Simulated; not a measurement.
# W2 (quintet): B2PLYP, RPA-PBE over vertical spin and charge gaps, def2-SVP

Aim: run W2 (quintet) with these functionals over vertical spin and charge gaps, and hold them against the top wave-function level at the same points.

Program: an electronic-structure code, Gaussian basis. Level of theory: def2-SVP, all electrons in the functionals, frozen cores in the correlation of double hybrids and RPA. These are calculated values, not measurements.

Plan: B2PLYP, RPA-PBE, at charge 0, quintet; charge 0, triplet; charge 0, septet; charge 1, quartet; charge 1, sextet.

5 further runs of the same task are left out: 5 set aside as unsound or not needed.

## (1) The geometry

The geometry is a PBE0/def2-TZVP stationary point (not a proven minimum). No spin-orbit coupling is included. Elements past krypton take def2 core potentials.

2 atoms, charge 0, spin multiplicity 5.

Atoms are counted from 1 here; the program's logs count them from 0.

Bond lengths: W1–W2 2.146 Å.

No dispersion term is added.

The geometry shown and the zero of energy belong to the point charge 0, quintet. The yardstick, UCCSD(T), and other wave-function levels (R restricted, U unrestricted, valence and pair active spaces) come from earlier runs.

## (2) B2PLYP, charge 0, quintet

The input, in.yaml:

```yaml
crystal:
  periodic: [false, false, false]
  atoms:
    - {symbol: W, position_ang: [0.000000, 0.000000, 0.000000]}
    - {symbol: W, position_ang: [0.000000, 0.000000, 2.146200]}
basis:
  gaussian: {orbitals: def2-SVP}
magnetization: {spin_polarized: true, initial_magnetization: 4}
hamiltonian: {xc: {name: B2PLYP}}
correlation: {electrons: outside_noble_gas}
```

Launch:

```
$ dft run in.yaml --threads 1 --pin off --events-out ev --progress --plain --max-ram 4096MiB --backend cpu
```

What it wrote:

```text
Functional definition: B2PLYP
  name "B2PLYP"
  cite "Grimme, J. Chem. Phys. 124, 034108 (2006) doi:10.1063/1.2148954"
  cite "Becke, Phys. Rev. A 38, 3098 (1988) doi:10.1103/PhysRevA.38.3098"
  cite "Lee, Yang & Parr, Phys. Rev. B 37, 785 (1988) doi:10.1103/PhysRevB.37.785"
  parameter a = 0.53
  parameter c = 0.27
  exchange = (1 - a)*b88_x + a*exact_x
  correlation = (1 - c)*lyp_c + c*(mp2_os + mp2_ss)
634 factors; integrals over basis functions are off by at most 1.0e-3 eV
mean field evaluation 1: about -3627.3841 eV, gradient 2.4e1 eV
mean field evaluation 2: about -3627.5958 eV, gradient 2.3e1 eV
mean field evaluation 4: about -3630.1412 eV, gradient 6.2e-1 eV
mean field evaluation 8: about -3630.1630 eV, gradient 1.5e-1 eV
mean field evaluation 16: about -3630.1643 eV, gradient 2.5e-4 eV
mean field evaluation 32: about -3630.2924 eV, gradient 4.5e-1 eV
mean field evaluation 64: about -3629.8547 eV, gradient 3.5e0 eV
mean field evaluation 96: about -3630.3033 eV, gradient 8.0e-2 eV
mean field -3630.30385607 eV, -133.4112060024 hartree, gradient 2.9e-6 eV, S^2 6.167945; 8 other end points of the search recorded, 0 dependent functions left out
8 core orbitals not correlated: weight in the atoms' cores, before any rotation towards them, 0.998 or more for the frozen orbitals, at most 0.002 for the correlated occupied ones
reference -3630.30396202 eV, -133.4112098957 hartree; 8, 4 occupied and 48, 52 virtual orbitals, 634 factors
second order -14.92741659 eV of doubles, -0.00000000 eV of singles
Total energy: -3634.33436449 eV, -133.5593244548 hartree
```

It took 25 s on 1 thread of AMD EPYC 7R13, shared host.

From the report: ⟨S²⟩ of the determinant 6.168 (pure quintet: 6.00).

## (3) B2PLYP, charge 0, triplet

Changes to in.yaml since step 2:

```diff
@@ -7,3 +7,3 @@
   gaussian: {orbitals: def2-SVP}
-magnetization: {spin_polarized: true, initial_magnetization: 4}
+magnetization: {spin_polarized: true, initial_magnetization: 2}
 hamiltonian: {xc: {name: B2PLYP}}
```

The command is unchanged.

What it wrote:

```text
Functional definition: B2PLYP
  name "B2PLYP"
  cite "Grimme, J. Chem. Phys. 124, 034108 (2006) doi:10.1063/1.2148954"
  cite "Becke, Phys. Rev. A 38, 3098 (1988) doi:10.1103/PhysRevA.38.3098"
  cite "Lee, Yang & Parr, Phys. Rev. B 37, 785 (1988) doi:10.1103/PhysRevB.37.785"
  parameter a = 0.53
  parameter c = 0.27
  exchange = (1 - a)*b88_x + a*exact_x
  correlation = (1 - c)*lyp_c + c*(mp2_os + mp2_ss)
634 factors; integrals over basis functions are off by at most 1.0e-3 eV
mean field evaluation 1: about -3626.5366 eV, gradient 2.4e1 eV
mean field evaluation 2: about -3626.7513 eV, gradient 2.4e1 eV
mean field evaluation 4: about -3629.3690 eV, gradient 5.6e-1 eV
mean field evaluation 8: about -3629.3965 eV, gradient 1.4e-1 eV
mean field evaluation 16: about -3629.3978 eV, gradient 1.7e-3 eV
mean field evaluation 32: about -3630.9094 eV, gradient 1.0e-1 eV
mean field evaluation 64: about -3516.6084 eV, gradient 5.2e2 eV
mean field evaluation 96: about -3589.0284 eV, gradient 7.4e2 eV
mean field evaluation 128: about -3630.9095 eV, gradient 1.3e-5 eV
mean field evaluation 160: about -3630.8735 eV, gradient 7.6e-1 eV
mean field evaluation 192: about -3629.2040 eV, gradient 1.6e-1 eV
mean field evaluation 224: about -3630.6902 eV, gradient 1.6e0 eV
mean field evaluation 256: about -3630.6446 eV, gradient 2.6e0 eV
mean field evaluation 288: about -3629.3920 eV, gradient 6.6e-1 eV
mean field evaluation 320: about -3630.9078 eV, gradient 1.2e-1 eV
mean field -3630.91048122 eV, -133.4334990655 hartree, gradient 1.4e-6 eV, S^2 3.431680; 12 other end points of the search recorded, 0 dependent functions left out
8 core orbitals not correlated: weight in the atoms' cores, before any rotation towards them, 0.998 or more for the frozen orbitals, at most 0.002 for the correlated occupied ones
reference -3630.91058766 eV, -133.4335029771 hartree; 7, 5 occupied and 49, 51 virtual orbitals, 634 factors
second order -12.99678169 eV of doubles, -0.00000000 eV of singles
Total energy: -3634.41971872 eV, -133.5624611648 hartree
```

Wall time 54 s (1 thread of AMD EPYC 7R13, shared host).

From the report: ⟨S²⟩ of the determinant 3.432 (pure triplet: 2.00). The determinant is far from a pure spin state, so its energy mixes those of several spin states (harmless only where they are near-degenerate, as at dissociation).

From charge 0, quintet: -8.2 kJ/mol.

## (4) B2PLYP, charge 0, septet

Changes to in.yaml since step 3:

```diff
@@ -7,3 +7,3 @@
   gaussian: {orbitals: def2-SVP}
-magnetization: {spin_polarized: true, initial_magnetization: 2}
+magnetization: {spin_polarized: true, initial_magnetization: 6}
 hamiltonian: {xc: {name: B2PLYP}}
```

Same command.

What it wrote:

```text
Functional definition: B2PLYP
  name "B2PLYP"
  cite "Grimme, J. Chem. Phys. 124, 034108 (2006) doi:10.1063/1.2148954"
  cite "Becke, Phys. Rev. A 38, 3098 (1988) doi:10.1103/PhysRevA.38.3098"
  cite "Lee, Yang & Parr, Phys. Rev. B 37, 785 (1988) doi:10.1103/PhysRevB.37.785"
  parameter a = 0.53
  parameter c = 0.27
  exchange = (1 - a)*b88_x + a*exact_x
  correlation = (1 - c)*lyp_c + c*(mp2_os + mp2_ss)
634 factors; integrals over basis functions are off by at most 1.0e-3 eV
mean field evaluation 1: about -3627.2231 eV, gradient 2.3e1 eV
mean field evaluation 2: about -3627.4288 eV, gradient 2.3e1 eV
mean field evaluation 4: about -3629.8179 eV, gradient 5.8e-1 eV
mean field evaluation 8: about -3629.8347 eV, gradient 1.2e-1 eV
mean field evaluation 16: about -3629.8359 eV, gradient 3.4e-3 eV
mean field evaluation 32: about -3629.8319 eV, gradient 2.8e-1 eV
mean field -3629.83586972 eV, -133.3940078210 hartree, gradient 4.0e-6 eV, S^2 12.004436; 6 other end points of the search recorded, 0 dependent functions left out
8 core orbitals not correlated: weight in the atoms' cores, before any rotation towards them, 0.997 or more for the frozen orbitals, at most 0.002 for the correlated occupied ones
reference -3629.83597544 eV, -133.3940117061 hartree; 9, 3 occupied and 47, 53 virtual orbitals, 634 factors
second order -12.37164533 eV of doubles, -0.00000000 eV of singles
Total energy: -3633.17631968 eV, -133.5167670927 hartree
```

Wall time 9.5 s (1 thread of AMD EPYC 7R13, shared host).

From the report: ⟨S²⟩ of the determinant 12.004 (pure septet: 12.00).

From charge 0, quintet: +111.7 kJ/mol.

## (5) B2PLYP, charge 1, quartet

Changes to in.yaml since step 4:

```diff
@@ -7,3 +7,4 @@
   gaussian: {orbitals: def2-SVP}
-magnetization: {spin_polarized: true, initial_magnetization: 6}
+total_charge: 1
+magnetization: {spin_polarized: true, initial_magnetization: 3}
 hamiltonian: {xc: {name: B2PLYP}}
```

The command is unchanged.

What it wrote:

```text
Functional definition: B2PLYP
  name "B2PLYP"
  cite "Grimme, J. Chem. Phys. 124, 034108 (2006) doi:10.1063/1.2148954"
  cite "Becke, Phys. Rev. A 38, 3098 (1988) doi:10.1103/PhysRevA.38.3098"
  cite "Lee, Yang & Parr, Phys. Rev. B 37, 785 (1988) doi:10.1103/PhysRevB.37.785"
  parameter a = 0.53
  parameter c = 0.27
  exchange = (1 - a)*b88_x + a*exact_x
  correlation = (1 - c)*lyp_c + c*(mp2_os + mp2_ss)
634 factors; integrals over basis functions are off by at most 1.0e-3 eV
mean field evaluation 1: about -3618.8862 eV, gradient 3.4e1 eV
mean field evaluation 2: about -3619.1331 eV, gradient 3.3e1 eV
mean field evaluation 4: about -3623.8829 eV, gradient 8.5e-1 eV
mean field evaluation 8: about -3623.9039 eV, gradient 3.9e-2 eV
mean field evaluation 16: about -3623.9039 eV, gradient 1.7e-3 eV
mean field evaluation 32: about -3623.9900 eV, gradient 6.1e-1 eV
mean field evaluation 64: about -3624.1284 eV, gradient 1.3e-1 eV
mean field evaluation 96: about -3624.1224 eV, gradient 5.4e-1 eV
mean field evaluation 128: about -3528.0184 eV, gradient 6.1e2 eV
mean field evaluation 160: about -3624.0491 eV, gradient 1.1e0 eV
mean field evaluation 192: about -3624.1228 eV, gradient 3.5e-5 eV
mean field evaluation 224: about -3623.6983 eV, gradient 8.7e-1 eV
mean field evaluation 256: about -3624.1278 eV, gradient 1.0e-1 eV
mean field evaluation 288: about -3624.1209 eV, gradient 2.7e-1 eV
mean field evaluation 320: about -3617.6702 eV, gradient 2.7e1 eV
mean field evaluation 352: about -3623.2934 eV, gradient 3.4e-1 eV
mean field evaluation 384: about -3620.6822 eV, gradient 9.0e0 eV
mean field evaluation 416: about -3624.1047 eV, gradient 9.7e-1 eV
mean field evaluation 448: about -3624.1130 eV, gradient 8.4e-1 eV
mean field evaluation 480: about -3623.8640 eV, gradient 5.4e-1 eV
mean field -3624.12867843 eV, -133.1842724098 hartree, gradient 2.4e-6 eV, S^2 4.340020; 21 other end points of the search recorded, 0 dependent functions left out
8 core orbitals not correlated: weight in the atoms' cores, before any rotation towards them, 0.998 or more for the frozen orbitals, at most 0.002 for the correlated occupied ones
reference -3624.12879505 eV, -133.1842766955 hartree; 7, 4 occupied and 49, 52 virtual orbitals, 634 factors
second order -13.35438800 eV of doubles, -0.00000000 eV of singles
Total energy: -3627.73447982 eV, -133.3167831665 hartree
```

It took 84 s on 1 thread of AMD EPYC 7R13, shared host.

From the report: ⟨S²⟩ of the determinant 4.340 (pure quartet: 3.75). The determinant is far from a pure spin state, so its energy mixes those of several spin states (harmless only where they are near-degenerate, as at dissociation).

From charge 0, quintet: +636.8 kJ/mol.

## (6) B2PLYP, charge 1, sextet

Changes to in.yaml since step 5:

```diff
@@ -8,3 +8,3 @@
 total_charge: 1
-magnetization: {spin_polarized: true, initial_magnetization: 3}
+magnetization: {spin_polarized: true, initial_magnetization: 5}
 hamiltonian: {xc: {name: B2PLYP}}
```

Launched as before.

What it wrote:

```text
Functional definition: B2PLYP
  name "B2PLYP"
  cite "Grimme, J. Chem. Phys. 124, 034108 (2006) doi:10.1063/1.2148954"
  cite "Becke, Phys. Rev. A 38, 3098 (1988) doi:10.1103/PhysRevA.38.3098"
  cite "Lee, Yang & Parr, Phys. Rev. B 37, 785 (1988) doi:10.1103/PhysRevB.37.785"
  parameter a = 0.53
  parameter c = 0.27
  exchange = (1 - a)*b88_x + a*exact_x
  correlation = (1 - c)*lyp_c + c*(mp2_os + mp2_ss)
634 factors; integrals over basis functions are off by at most 1.0e-3 eV
mean field evaluation 1: about -3618.0180 eV, gradient 3.4e1 eV
mean field evaluation 2: about -3618.2692 eV, gradient 3.4e1 eV
mean field evaluation 4: about -3623.5662 eV, gradient 1.0e0 eV
mean field evaluation 8: about -3623.6132 eV, gradient 1.7e-1 eV
mean field evaluation 16: about -3623.6170 eV, gradient 2.1e-3 eV
mean field evaluation 32: about -3623.6141 eV, gradient 5.3e-2 eV
mean field evaluation 64: about -3623.6170 eV, gradient 8.4e-6 eV
mean field -3623.61695574 eV, -133.1654669477 hartree, gradient 8.4e-6 eV, S^2 8.754641; 6 other end points of the search recorded, 0 dependent functions left out
8 core orbitals not correlated: weight in the atoms' cores, before any rotation towards them, 0.998 or more for the frozen orbitals, at most 0.002 for the correlated occupied ones
reference -3623.61707348 eV, -133.1654712747 hartree; 8, 3 occupied and 48, 53 virtual orbitals, 634 factors
second order -12.58614629 eV of doubles, -0.00000000 eV of singles
Total energy: -3627.01533298 eV, -133.2903550078 hartree
```

Wall time 11 s (1 thread of AMD EPYC 7R13, shared host).

From the report: ⟨S²⟩ of the determinant 8.755 (pure sextet: 8.75).

From charge 0, quintet: +706.2 kJ/mol.

(Part 1 of 2 ends here.)
